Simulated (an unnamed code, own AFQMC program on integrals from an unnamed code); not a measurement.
**ScNH2F (doublet): AFQMC on the coupled-cluster ladder as a fragment species, def2-TZVP**

How near does AFQMC come to the top of the ladder for ScNH2F (doublet)?

Program: unnamed code, Gaussian basis, and an in-house AFQMC program on its integrals; all values are calculated. Level of theory: def2-TZVP, frozen cores. These are calculated values, not measurements.

The runs, in order: PBE (unrestricted); CCSD(T) on UHF; r2SCAN (unrestricted); CCSD(T) on UHF; PBE0 (unrestricted); B3LYP (unrestricted); CCSD(T) on UHF; wB97M-V (unrestricted); B2PLYP (unrestricted); Phaseless AFQMC, CISD trial on UHF.

## (1) The system

The geometry is a PBE0/def2-SVP stationary point (not a proven minimum).

5 atoms, charge 0, spin multiplicity 2.

Atoms are counted from 1 here; the program's logs count them from 0.

Bond lengths: N1–Sc2 1.935 Å, N1–H4 1.020 Å, N1–H5 1.018 Å, Sc2–F3 1.811 Å. Angles: Sc2–N1–H4 124.5°, Sc2–N1–H5 127.8°, H4–N1–H5 107.7°, N1–Sc2–F3 116.1°.

As a file:

```xyz
5
FH2NSc
N    -0.29536    0.88304    0.10669
Sc   -0.25740   -1.02760    0.40760
F    -0.44865   -2.07009   -1.06144
H    -0.20402    1.58588    0.84031
H    -0.40607    1.37267   -0.77886
```

## (2) PBE (unrestricted)

in.yaml

```yaml
crystal:
  periodic: [false, false, false]
  atoms:
    - {symbol: N, position_ang: [-0.295360, 0.883039, 0.106693]}
    - {symbol: Sc, position_ang: [-0.257405, -1.027602, 0.407598]}
    - {symbol: F, position_ang: [-0.448647, -2.070085, -1.061436]}
    - {symbol: H, position_ang: [-0.204019, 1.585877, 0.840306]}
    - {symbol: H, position_ang: [-0.406069, 1.372671, -0.778861]}
basis:
  gaussian: {orbitals: def2-TZVP}
magnetization: {spin_polarized: true, initial_magnetization: 1}
hamiltonian: {xc: {name: PBE}}
output: {orbitals: {seedname: orbitals}}
```

Started as:

```bash
$ dft run in.yaml --threads 1 --pin off --events-out ev --progress --plain --max-ram 5632MiB --backend cpu
```

What it wrote:

```text
Functional definition: PBE
  name "PBE"
  cite "Perdew, Burke & Ernzerhof, Phys. Rev. Lett. 77, 3865 (1996) doi:10.1103/PhysRevLett.77.3865"
  parent pbe
  parameter kappa = 0.804
  parameter beta = 0.06672455060314922
  exchange = pbe_x(kappa = kappa, mu = beta*pi^2/3)
  correlation = pbe_c(beta = beta)
847 factors; their error is unknown
mean field evaluation 1: about -24916.9281 eV, gradient 6.4e1 eV
mean field evaluation 2: about -24780.1677 eV, gradient 1.3e2 eV
mean field evaluation 4: about -24926.9552 eV, gradient 3.6e1 eV
mean field evaluation 8: about -24933.2392 eV, gradient 7.5e-1 eV
mean field evaluation 16: about -24933.1991 eV, gradient 1.4e-3 eV
mean field evaluation 32: about -24932.2615 eV, gradient 5.9e-1 eV
mean field -24933.19910504 eV, -916.2781667808 hartree, gradient 3.9e-5 eV, S^2 0.751089; 4 other end points of the search recorded, 0 dependent functions left out
reference -24933.19916681 eV, -916.2781690508 hartree; 20, 19 occupied and 99, 100 virtual orbitals, 847 factors
Total energy: -24933.19916681 eV, -916.2781690508 hartree
```

Run time: 4.6 s. Hardware: 1 thread of AMD EPYC 7R13 (Zen 3), shared host; peak memory 3 GiB.

From the report: ⟨S²⟩ of the determinant 0.751 (pure doublet: 0.75).

## (3) CCSD(T) on UHF

Changes to in.yaml since step 2:

```diff
@@ -11,3 +11,2 @@
 magnetization: {spin_polarized: true, initial_magnetization: 1}
-hamiltonian: {xc: {name: PBE}}
-output: {orbitals: {seedname: orbitals}}
+correlation: {method: ccsd_t, electrons: outside_noble_gas, hamiltonian_folder: ham}
```

Started as:

```bash
$ dft run in.yaml --threads 1 --pin off --events-out ev --progress --plain --max-ram 16896MiB --backend cuda --devices 0, --max-vram 18GiB
```

What it wrote:

```text
Functional definition: HF
  name "HF"
  cite "Fock, Z. Phys. 61, 126 (1930) doi:10.1007/BF01340294"
  parent pbe
  exchange = exact_x
  correlation = 0
942 factors; integrals over basis functions are off by at most 1.5e-3 eV
mean field evaluation 1: about -24891.3107 eV, gradient 3.9e1 eV
mean field evaluation 2: about -24891.3130 eV, gradient 3.9e1 eV
mean field evaluation 4: about -24897.8123 eV, gradient 2.4e0 eV
mean field evaluation 8: about -24897.9483 eV, gradient 3.2e-1 eV
mean field evaluation 16: about -24891.3117 eV, gradient 3.9e1 eV
mean field evaluation 32: about -24897.9517 eV, gradient 7.4e-1 eV
mean field evaluation 64: about -24896.9871 eV, gradient 8.5e-3 eV
mean field evaluation 96: about -24897.0165 eV, gradient 2.1e-3 eV
mean field evaluation 128: about -24895.7900 eV, gradient 1.8e-2 eV
mean field evaluation 160: about -24894.5635 eV, gradient 4.0e-2 eV
mean field evaluation 192: about -24894.1013 eV, gradient 1.8e-2 eV
mean field evaluation 224: about -24897.0165 eV, gradient 8.9e-3 eV
mean field -24897.95679323 eV, -914.9830357098 hartree, gradient 1.4e-6 eV, S^2 0.751363; 10 other end points of the search recorded, 0 dependent functions left out
determinant -24897.95679323 eV, -914.9830357098 hartree, with singles and doubles -24912.44756626 eV, -915.5155617967 hartree
determinant -24897.01648625 eV, -914.9484800657 hartree, with singles and doubles -24911.42495817 eV, -915.4779816426 hartree
determinant -24896.98706148 eV, -914.9473987253 hartree, with singles and doubles -24911.38270567 eV, -915.4764288917 hartree
determinant -24895.79005052 eV, -914.9034093840 hartree, with singles and doubles -24910.34690558 eV, -915.4383639405 hartree
determinant -24894.56361191 eV, -914.8583385965 hartree, with singles and doubles -24908.27797836 eV, -915.3623322676 hartree
11 core orbitals not correlated: weight in the atoms' cores, before any rotation towards them, 0.836 or more for the frozen orbitals, at most 0.159 for the correlated occupied ones
reference -24897.95679323 eV, -914.9830357098 hartree; 9, 8 occupied and 99, 100 virtual orbitals, 942 factors
second order -14.33705050 eV of doubles, -0.00000000 eV of singles
cycle   1  -14.44499529 eV  change    -1.2e0 eV  update   2.9e-2
cycle   2  -14.48706581 eV  change   -4.2e-2 eV  update   1.0e-2
cycle   3  -14.48628217 eV  change    7.8e-4 eV  update   6.8e-3
cycle   4  -14.48906459 eV  change   -2.8e-3 eV  update   3.4e-3
cycle   5  -14.48871862 eV  change    3.5e-4 eV  update   2.1e-3
cycle   6  -14.49008638 eV  change   -1.4e-3 eV  update   1.5e-3
cycle   7  -14.49029622 eV  change   -2.1e-4 eV  update   9.7e-4
cycle   8  -14.49016209 eV  change    1.3e-4 eV  update   4.6e-4
cycle   9  -14.49009958 eV  change    6.3e-5 eV  update   1.8e-4
cycle  10  -14.49007580 eV  change    2.4e-5 eV  update   7.3e-5
cycle  11  -14.49011433 eV  change   -3.9e-5 eV  update   3.6e-5
cycle  12  -14.49011956 eV  change   -5.2e-6 eV  update   1.7e-5
perturbative correction -0.54220157 eV, -0.0199255401 hartree
Total energy: -24912.98911435 eV, -915.5354633218 hartree
```

It took 12 s on 1 × NVIDIA H100 80GB HBM3 with 1 thread of AMD EPYC 7R13 (Zen 3), shared host; peak host memory 3 GiB.

From the report: ⟨S²⟩ of the determinant 0.751 (pure doublet: 0.75); correlation -15.0323 eV; T1 0.021; largest double amplitude 0.03.

This run also writes the integrals to the folder ham.

## (4) r2SCAN (unrestricted)

Changes to in.yaml since step 3:

```diff
@@ -11,2 +11,2 @@
 magnetization: {spin_polarized: true, initial_magnetization: 1}
-correlation: {method: ccsd_t, electrons: outside_noble_gas, hamiltonian_folder: ham}
+hamiltonian: {xc: {name: r2SCAN}}
```

Started as:

```bash
$ dft run in.yaml --threads 1 --pin off --events-out ev --progress --plain --max-ram 5632MiB --backend cpu
```

What it wrote:

```text
Functional definition: r2SCAN
  name "r2SCAN"
  cite "Furness, Kaplan, Ning, Perdew & Sun, J. Phys. Chem. Lett. 11, 8208 (2020) doi:10.1021/acs.jpclett.0c02405"
  cite "Furness, Kaplan, Ning, Perdew & Sun, J. Phys. Chem. Lett. 11, 9248 (2020) doi:10.1021/acs.jpclett.0c03077"
  parent r2scan
  parameter k0 = 0.174
  parameter k1 = 0.065
  parameter a1 = 4.9479
  exchange = r2scan_x(k0 = k0, k1 = k1, a1 = a1)
  correlation = r2scan_c
847 factors; their error is unknown
mean field evaluation 1: about -24926.1948 eV, gradient 6.0e1 eV
mean field evaluation 2: about -24860.4142 eV, gradient 1.1e2 eV
mean field evaluation 4: about -24938.5911 eV, gradient 1.9e1 eV
mean field evaluation 8: about -24940.6788 eV, gradient 1.0e0 eV
mean field evaluation 16: about -24940.6489 eV, gradient 3.4e-3 eV
mean field evaluation 32: about -24940.0756 eV, gradient 6.5e0 eV
mean field -24940.64892116 eV, -916.5519424737 hartree, gradient 1.2e-5 eV, S^2 0.751608; 6 other end points of the search recorded, 0 dependent functions left out
reference -24940.64895491 eV, -916.5519437139 hartree; 20, 19 occupied and 99, 100 virtual orbitals, 847 factors
Total energy: -24940.64895491 eV, -916.5519437139 hartree
```

Run time: 14 s. Hardware: 1 thread of AMD EPYC 7R13 (Zen 3), shared host; peak memory 3 GiB.

From the report: ⟨S²⟩ of the determinant 0.752 (pure doublet: 0.75).

## (5) CCSD(T) on UHF

Changes to in.yaml since step 4:

```diff
@@ -9,4 +9,4 @@
 basis:
-  gaussian: {orbitals: def2-TZVP}
+  gaussian: {orbitals: def2-TZVPP}
 magnetization: {spin_polarized: true, initial_magnetization: 1}
-hamiltonian: {xc: {name: r2SCAN}}
+correlation: {method: ccsd_t, electrons: outside_noble_gas}
```

Started as:

```bash
$ dft run in.yaml --threads 1 --pin off --events-out ev --progress --plain --max-ram 16896MiB --backend cuda --devices 0, --max-vram 18GiB
```

What it wrote:

```text
Functional definition: HF
  name "HF"
  cite "Fock, Z. Phys. 61, 126 (1930) doi:10.1007/BF01340294"
  parent pbe
  exchange = exact_x
  correlation = 0
989 factors; integrals over basis functions are off by at most 9.8e-4 eV
mean field evaluation 1: about -24891.4127 eV, gradient 3.9e1 eV
mean field evaluation 2: about -24891.4218 eV, gradient 3.9e1 eV
mean field evaluation 4: about -24897.9637 eV, gradient 2.4e0 eV
mean field evaluation 8: about -24898.1066 eV, gradient 3.3e-1 eV
mean field evaluation 16: about -24891.4137 eV, gradient 3.9e1 eV
mean field evaluation 32: about -24898.1094 eV, gradient 9.4e-1 eV
mean field evaluation 64: about -24893.3152 eV, gradient 1.2e1 eV
mean field evaluation 96: about -24897.1539 eV, gradient 4.3e-3 eV
mean field evaluation 128: about -24894.3396 eV, gradient 2.7e0 eV
mean field evaluation 160: about -24893.1166 eV, gradient 3.7e0 eV
mean field evaluation 192: about -24897.1424 eV, gradient 1.3e-3 eV
mean field evaluation 224: about -24897.1338 eV, gradient 1.1e-1 eV
mean field -24898.11611527 eV, -914.9888906870 hartree, gradient 2.0e-6 eV, S^2 0.751258; 11 other end points of the search recorded, 0 dependent functions left out
determinant -24898.11611527 eV, -914.9888906870 hartree, with singles and doubles -24912.87057720 eV, -915.5311071618 hartree
determinant -24897.15386806 eV, -914.9535287540 hartree, with singles and doubles -24911.85687384 eV, -915.4938542506 hartree
determinant -24897.14239044 eV, -914.9531069596 hartree, with singles and doubles -24911.84111835 eV, -915.4932752470 hartree
determinant -24895.95595989 eV, -914.9095064408 hartree, with singles and doubles -24910.82721373 eV, -915.4560149393 hartree
determinant -24894.79811271 eV, -914.8669563420 hartree, with singles and doubles -24908.67834019 eV, -915.3770452932 hartree
11 core orbitals not correlated: weight in the atoms' cores, before any rotation towards them, 0.837 or more for the frozen orbitals, at most 0.158 for the correlated occupied ones
reference -24898.11611527 eV, -914.9888906870 hartree; 9, 8 occupied and 134, 135 virtual orbitals, 989 factors
second order -14.59948423 eV of doubles, -0.00000000 eV of singles
cycle   1  -14.67469258 eV  change    -1.2e0 eV  update   3.1e-2
cycle   2  -14.72135675 eV  change   -4.7e-2 eV  update   1.1e-2
cycle   3  -14.72045758 eV  change    9.0e-4 eV  update   7.6e-3
cycle   4  -14.72360691 eV  change   -3.1e-3 eV  update   3.8e-3
cycle   5  -14.72334106 eV  change    2.7e-4 eV  update   2.4e-3
cycle   6  -14.72475892 eV  change   -1.4e-3 eV  update   1.7e-3
cycle   7  -14.72491993 eV  change   -1.6e-4 eV  update   1.1e-3
cycle   8  -14.72488042 eV  change    4.0e-5 eV  update   5.4e-4
cycle   9  -14.72482825 eV  change    5.2e-5 eV  update   2.3e-4
cycle  10  -14.72480306 eV  change    2.5e-5 eV  update   9.6e-5
cycle  11  -14.72485209 eV  change   -4.9e-5 eV  update   4.7e-5
cycle  12  -14.72485664 eV  change   -4.6e-6 eV  update   2.3e-5
cycle  13  -14.72485776 eV  change   -1.1e-6 eV  update   1.1e-5
perturbative correction -0.57541050 eV, -0.0211459459 hartree
Total energy: -24913.41638353 eV, -915.5511651747 hartree
```

It took 13 s on 1 × NVIDIA H100 80GB HBM3 with 1 thread of AMD EPYC 7R13 (Zen 3), shared host; peak host memory 3 GiB.

From the report: ⟨S²⟩ of the determinant 0.751 (pure doublet: 0.75); correlation -15.3003 eV; T1 0.021; largest double amplitude 0.03.

## (6) PBE0 (unrestricted)

Changes to in.yaml since step 5:

```diff
@@ -9,4 +9,5 @@
 basis:
-  gaussian: {orbitals: def2-TZVPP}
+  gaussian: {orbitals: def2-TZVP}
 magnetization: {spin_polarized: true, initial_magnetization: 1}
-correlation: {method: ccsd_t, electrons: outside_noble_gas}
+hamiltonian: {xc: {name: PBE0}}
+output: {orbitals: {seedname: orbitals}}
```

Started as:

```bash
$ dft run in.yaml --threads 1 --pin off --events-out ev --progress --plain --max-ram 5632MiB --backend cpu
```

What it wrote:

```text
Functional definition: PBE0
  name "PBE0"
  cite "Adamo & Barone, J. Chem. Phys. 110, 6158 (1999) doi:10.1063/1.478522"
  cite "Perdew, Burke & Ernzerhof, Phys. Rev. Lett. 77, 3865 (1996) doi:10.1103/PhysRevLett.77.3865"
  parent pbe
  parameter a = 0.25
  parameter kappa = 0.804
  parameter beta = 0.06672455060314922
  exchange = (1 - a)*pbe_x(kappa = kappa, mu = beta*pi^2/3) + a*exact_x
  correlation = pbe_c(beta = beta)
952 factors; their error is unknown
mean field evaluation 1: about -24922.6671 eV, gradient 5.5e1 eV
mean field evaluation 2: about -24856.1120 eV, gradient 1.3e2 eV
mean field evaluation 4: about -24933.5485 eV, gradient 7.3e0 eV
mean field evaluation 8: about -24933.8072 eV, gradient 2.0e-1 eV
mean field evaluation 16: about -24933.9144 eV, gradient 4.1e-3 eV
mean field evaluation 32: about -24933.4124 eV, gradient 6.5e0 eV
mean field -24933.91442078 eV, -916.3044541494 hartree, gradient 1.7e-5 eV, S^2 0.751163; 4 other end points of the search recorded, 0 dependent functions left out
reference -24933.91446831 eV, -916.3044558961 hartree; 20, 19 occupied and 99, 100 virtual orbitals, 952 factors
Total energy: -24933.91446831 eV, -916.3044558961 hartree
```

Run time: 7 s. Hardware: 1 thread of AMD EPYC 7R13 (Zen 3), shared host; peak memory 3 GiB.

From the report: ⟨S²⟩ of the determinant 0.751 (pure doublet: 0.75).

(Continued in part 2 of 2.)
